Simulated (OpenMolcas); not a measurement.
# Sm³⁺ among point charges: CASSCF levels and susceptibility, part 2 of 2

Aim: the splitting of the states of Sm³⁺ in the field of 8 point charges, its lowest levels with spin-orbit coupling and its magnetic susceptibility.

OpenMolcas 26.06; ANO-RCC-VTZP, DKH2, active space 5 electrons in 7 orbitals (4f), orbitals: highest spin of each parity. Surroundings: 8 point charges of -1 e arranged as a square antiprism (D4d), 2.32 Å from the ion, with a polar angle of 68.8° against the regular 57.3°. Earlier steps stand in the parts before.

**6. RASSI: spin-orbit coupling between the states**

File a.inp:

```
&RASSI
NrOfJobIphs=3 21 108 41
1 2 3 4 5 6 7 8 9 10 11 12 13 14 15 16 17 18 19 20 21
1 2 3 4 5 6 7 8 9 10 11 12 13 14 15 16 17 18 19 20 21 22 23 24 25 26 27
28 29 30 31 32 33 34 35 36 37 38 39 40 41 42 43 44 45 46 47 48 49 50 51
52 53 54 55 56 57 58 59 60 61 62 63 64 65 66 67 68 69 70 71 72 73 74 75
76 77 78 79 80 81 82 83 84 85 86 87 88 89 90 91 92 93 94 95 96 97 98 99
100 101 102 103 104 105 106 107 108
1 2 3 4 5 6 7 8 9 10 11 12 13 14 15 16 17 18 19 20 21 22 23 24 25 26 27
28 29 30 31 32 33 34 35 36 37 38 39 40 41
IphNames
JOB001
JOB002
JOB003
EJob
SpinOrbit
DIPRint=1.0
SOCoupling=1000.0
Subsets=2
Property=9
'ANGMOM' 1 'ANGMOM' 2 'ANGMOM' 3 'MLTPL  1' 1 'MLTPL  1' 2 'MLTPL  1' 3
'AMFI' 1 'AMFI' 2 'AMFI' 3
SOProperty=3
'ANGMOM' 1 'ANGMOM' 2 'ANGMOM' 3
```

The program printed:

```text
SPIN-FREE ENERGIES:
  (Shifted by EMIN (a.u.) =     -10422.5925442140)

 SF State       Relative EMIN(au)   Rel lowest level(eV)    D:o, cm**(-1)      L_eff

     1             0.0000000000        0.0000000000              0.0000         5.0
     2             0.0000000000        0.0000000000              0.0000         5.0
     3             0.0038714528        0.1053475975            849.6857         5.0
     4             0.0038726762        0.1053808892            849.9542         5.0
     5             0.0064315501        0.1750113941           1411.5621         5.0
     6             0.0064315501        0.1750113941           1411.5621         5.0
     7             0.0082439134        0.2243283109           1809.3298         5.0
     8             0.0082439140        0.2243283271           1809.3300         5.0
     9             0.0092901255        0.2527971922           2038.9469         5.0
    10             0.0092901255        0.2527971922           2038.9469         5.0
    11             0.0096188037        0.2617409822           2111.0834         5.0
    12             0.0352842580        0.9601335718           7743.9995         3.1
    13             0.0357217744        0.9720390002           7840.0233         3.1
    14             0.0357217744        0.9720390002           7840.0233         3.1
    15             0.0372185619        1.0127686624           8168.5301         3.0
    16             0.0372185619        1.0127686624           8168.5301         3.0
    17             0.0394169192        1.0725890135           8651.0138         3.0
    18             0.0394169192        1.0725890135           8651.0138         3.0
    22             0.1047238702        2.8496816808          22984.2328         6.0
    23             0.1047238702        2.8496816808          22984.2328         6.0
    24             0.1061847004        2.8894328947          23304.8480         6.0
    25             0.1061847004        2.8894328947          23304.8480         6.0
    26             0.1071294752        2.9151415272          23512.2021         9.0
    27             0.1071943046        2.9169056256          23526.4305         9.0
    28             0.1071943046        2.9169056256          23526.4305         9.0
    29             0.1072752228        2.9191075218          23544.1900         3.9
    30             0.1072752228        2.9191075218          23544.1900         3.9
    31             0.1073752138        2.9218284146          23566.1355         8.8
    32             0.1073752144        2.9218284324          23566.1356         8.8
    33             0.1073858076        2.9221166878          23568.4605         6.2
    34             0.1073861145        2.9221250403          23568.5279         6.2
    35             0.1077190370        2.9311843212          23641.5959         8.6
    36             0.1077190370        2.9311843212          23641.5959         8.6
    37             0.1080943294        2.9413965476          23723.9631         3.6
    38             0.1080943299        2.9413965609          23723.9632         3.6
    39             0.1082473109        2.9455593879          23757.5387         8.8
    40             0.1082473299        2.9455599027          23757.5428         8.8
    41             0.1086552216        2.9566592038          23847.0647         6.2
    42             0.1086552216        2.9566592038          23847.0647         6.2
    43             0.1087699391        2.9597808246          23872.2423         9.0
Eigenvalues of complex Hamiltonian:
   -----------------------------------
  (Shifted by EMIN (a.u.) =     -10422.5925442140)

 SO State       Relative EMIN(au)   Rel lowest level(eV)    D:o, cm**(-1)     J-value

     1            -0.0193767070        0.0000000000              0.0000         1.4
     2            -0.0193767070        0.0000000000              0.0000         1.4
     3            -0.0146949669        0.1273966383           1027.5232         2.3
     4            -0.0146949669        0.1273966383           1027.5232         2.3
     5            -0.0138408705        0.1506377852           1214.9757         1.7
     6            -0.0138408705        0.1506377852           1214.9757         1.7
     7            -0.0120324017        0.1998487288           1611.8887         2.5
     8            -0.0120324017        0.1998487288           1611.8887         2.5
     9            -0.0102497672        0.2483566853           2003.1318         2.7
    10            -0.0102497672        0.2483566853           2003.1318         2.7
    11            -0.0082010879        0.3041040880           2452.7649         3.2
    12            -0.0082010879        0.3041040880           2452.7649         3.2
    13            -0.0078953821        0.3124227672           2519.8596         1.9
    14            -0.0078953821        0.3124227672           2519.8596         1.9
    15            -0.0075965693        0.3205538764           2585.4414         3.4
    16            -0.0075965693        0.3205538764           2585.4414         3.4
    17            -0.0049018918        0.3938797892           3176.8547         3.1
    18            -0.0049018918        0.3938797892           3176.8547         3.1
    19            -0.0030498096        0.4442775116           3583.3398         3.8
    20            -0.0030498096        0.4442775116           3583.3398         3.8
    21            -0.0021318437        0.4692566364           3784.8100         4.2
    22            -0.0021318437        0.4692566364           3784.8100         4.2
    23            -0.0017635561        0.4792782515           3865.6398         4.4
    24            -0.0017635561        0.4792782515           3865.6398         4.4
    25            -0.0016523686        0.4823038182           3890.0426         2.1
    26            -0.0016523686        0.4823038182           3890.0426         2.1
    27             0.0011015016        0.5572404450           4494.4473         3.5
    28             0.0011015016        0.5572404450           4494.4473         3.5
    29             0.0029438018        0.6073719873           4898.7854         4.3
    30             0.0029438018        0.6073719873           4898.7854         4.3
    31             0.0040630914        0.6378294074           5144.4411         4.9
    32             0.0040630914        0.6378294074           5144.4411         4.9
    33             0.0047215717        0.6557475709           5288.9608         5.3
    34             0.0047215717        0.6557475709           5288.9608         5.3
    35             0.0047534866        0.6566160176           5295.9653         2.2
    36             0.0047534866        0.6566160176           5295.9653         2.2
    37             0.0050255817        0.6640201046           5355.6833         5.4
    38             0.0050255817        0.6640201046           5355.6833         5.4
    39             0.0075025465        0.7314217505           5899.3143         3.8
    40             0.0075025465        0.7314217505           5899.3143         3.8
    41             0.0094213192        0.7836342158           6320.4362         4.8
Weights of the five most important spin-orbit-free states for each spin-orbit state.

 SO State  Total energy (au)           Spin-free states, spin, and weights
 -------------------------------------------------------------------------------------------------------
    1        -0.019377       1 2.5  0.3986    2 2.5  0.3986    3 2.5  0.0714    4 2.5  0.0714    6 2.5  0.0130
    2        -0.019377       2 2.5  0.3986    1 2.5  0.3986    3 2.5  0.0714    4 2.5  0.0714    6 2.5  0.0130
    3        -0.014695       3 2.5  0.2694    4 2.5  0.2694    6 2.5  0.1391    5 2.5  0.1391    7 2.5  0.0537
    4        -0.014695       3 2.5  0.2694    4 2.5  0.2694    6 2.5  0.1391    5 2.5  0.1391    7 2.5  0.0537
    5        -0.013841       2 2.5  0.3544    1 2.5  0.3544    3 2.5  0.1076    4 2.5  0.1076    6 2.5  0.0236
    6        -0.013841       2 2.5  0.3544    1 2.5  0.3544    3 2.5  0.1076    4 2.5  0.1076    6 2.5  0.0236
    7        -0.012032       7 2.5  0.1494    8 2.5  0.1494    9 2.5  0.1460   10 2.5  0.1460   11 2.5  0.1419
    8        -0.012032       7 2.5  0.1494    8 2.5  0.1494    9 2.5  0.1460   10 2.5  0.1460   11 2.5  0.1419
    9        -0.010250       5 2.5  0.1651    6 2.5  0.1651    3 2.5  0.1407    4 2.5  0.1406    7 2.5  0.0830
   10        -0.010250       5 2.5  0.1651    6 2.5  0.1651    3 2.5  0.1407    4 2.5  0.1406    7 2.5  0.0830
   11        -0.008201      11 2.5  0.1760   10 2.5  0.1616    9 2.5  0.1616    3 2.5  0.1278    4 2.5  0.1277
   12        -0.008201      11 2.5  0.1760   10 2.5  0.1616    9 2.5  0.1616    3 2.5  0.1278    4 2.5  0.1277
```

Time for these steps: 81 s (1 thread, shared host).

States without spin-orbit coupling:

| state | degeneracy | E (cm-1) | free-ion L (%) |
| --- | --- | --- | --- |
| sextet | 2 | 0 | H (100) |
| sextet | 2 | 850 | H (100) |
| sextet | 2 | 1412 | H (100) |
| sextet | 2 | 1809 | H (99) |
| sextet | 2 | 2039 | H (98) |
| sextet | 1 | 2111 | H (97) |
| sextet | 1 | 7744 | F (97) |
| sextet | 2 | 7840 | F (98) |
| sextet | 2 | 8169 | F (99) |
| sextet | 2 | 8651 | F (100) |
| quartet | 2 | 22984 | I (99) |
| quartet | 2 | 23305 | I (98) |
| quartet | 1 | 23512 | M (100) |
| quartet | 2 | 23526 | M (99) |
| quartet | 2 | 23544 | F (69) |
| quartet | 2 | 23566 | M (95) |
| quartet | 2 | 23568 | I (89) |
| quartet | 2 | 23642 | M (87) |
| quartet | 2 | 23724 | F (81) |
| quartet | 2 | 23758 | M (92) |
| quartet | 2 | 23847 | I (91) |
| quartet | 2 | 23872 | M (97) |
| quartet | 2 | 23906 | F (90) |
| quartet | 1 | 23999 | F (99) |

With spin-orbit coupling:

| E (cm-1) | Degeneracy | 2S+1 | J | abs mJ (%) | g |
| --- | --- | --- | --- | --- | --- |
| 0.0 | 2 | 6 | 2.64 | 5/2 (100) | 0.00 0.00 0.48 |
| 1028 | 2 | 6 | 2.65 | 3/2 (100) | 0.00 0.00 0.63 |
| 1215 | 2 | 6 | 3.64 | 7/2 (100) | 0.00 0.00 4.71 |
| 1612 | 2 | 6 | 2.54 | 1/2 (100) | 0.71 1.18 1.18 |
| 2003 | 2 | 6 | 3.55 | 5/2 (100) | 0.00 0.00 3.51 |
| 2453 | 2 | 6 | 3.46 | 3/2 (100) | 0.00 0.00 2.58 |
| 2520 | 2 | 6 | 4.61 | 9/2 (100) | 0.00 0.00 8.73 |
| 2585 | 2 | 6 | 3.47 | 1/2 (100) | 1.28 3.82 3.82 |
| 3177 | 2 | 6 | 4.51 | 7/2 (100) | 0.00 0.00 7.22 |
| 3583 | 2 | 6 | 4.46 | 5/2 (100) | 0.00 0.00 5.62 |
| 3785 | 2 | 6 | 4.46 | 3/2 (100) | 0.00 0.00 3.66 |
| 3866 | 2 | 6 | 4.47 | 1/2 (100) | 1.27 5.65 5.65 |
| 3890 | 2 | 6 | 5.58 | 11/2 (100) | 0.00 0.00 12.57 |
| 4494 | 2 | 6 | 5.50 | 9/2 (100) | 0.00 0.00 10.75 |
| 4899 | 2 | 6 | 5.46 | 7/2 (100) | 0.00 0.00 8.72 |
| 5144 | 2 | 6 | 5.45 | 5/2 (100) | 0.00 0.00 6.46 |
| 5289 | 2 | 6 | 5.46 | 3/2 (100) | 0.00 0.00 3.97 |
| 5296 | 2 | 6 | 6.54 | 13/2 (100) | 0.00 0.00 16.29 |
| 5356 | 2 | 6 | 5.46 | 1/2 (100) | 1.34 7.38 7.38 |
| 5899 | 2 | 6 | 6.48 | 11/2 (100) | 0.00 0.00 14.21 |
| 6320 | 2 | 6 | 6.46 | 9/2 (100) | 0.00 0.00 11.91 |
| 6607 | 2 | 6 | 6.45 | 7/2 (100) | 0.00 0.00 9.45 |
| 6720 | 2 | 6 | 7.50 | 15/2 (100) | 0.00 0.00 19.95 |
| 6799 | 2 | 6 | 6.45 | 5/2 (100) | 0.00 0.00 6.85 |

The table of states holds 24 of 93 computed; the rest, higher up, is left out. Principal g values are given for doublets only; a zero marks a field direction without first-order Zeeman splitting.

Powder χT (cm³ K/mol): 0.01 at 2 K, 0.01 at 5 K, 0.02 at 10 K, 0.03 at 20 K, 0.05 at 50 K, 0.10 at 100 K, 0.15 at 150 K, 0.20 at 200 K, 0.25 at 250 K, 0.30 at 300 K.

**7. Summary of results**

What follows sums up all 2 parts.

| quantity | value |
| --- | --- |
| method | CASSCF |
| spin-free ground state | sextet, 2-fold in its orbital part |
| first state of the same spin within the active space | sextet at 850 cm⁻¹ |
| lowest level | 2-fold, g = 0.00, 0.00, 0.48 |
| next level | 1027.5 cm⁻¹ |
| χT at 300 K | 0.30 cm³ K/mol |
| effective moment at 300 K | 1.54 μB |

**Reading.** The spin-free ground state (sextet) comes to 100 % from free-ion H terms and keeps the highest spin of the shell. The quartets, doublets rest on orbitals optimised for another spin in at least one step, which raises them against the optimised states. Not all states of the active space went into the spin-orbit step. High states of lower spin are left out of the spin-orbit mixing, and CASSCF puts spin-flip levels too high. This is an electrostatic model: the charges have no orbitals.

The OpenMolcas run behind this took 81 s (wall time) on one thread (processor not recorded). The command was `OMP_NUM_THREADS=1 MOLCAS_MEM=2252 MOLCAS_PROJECT=a pymolcas a.inp > a.log`.
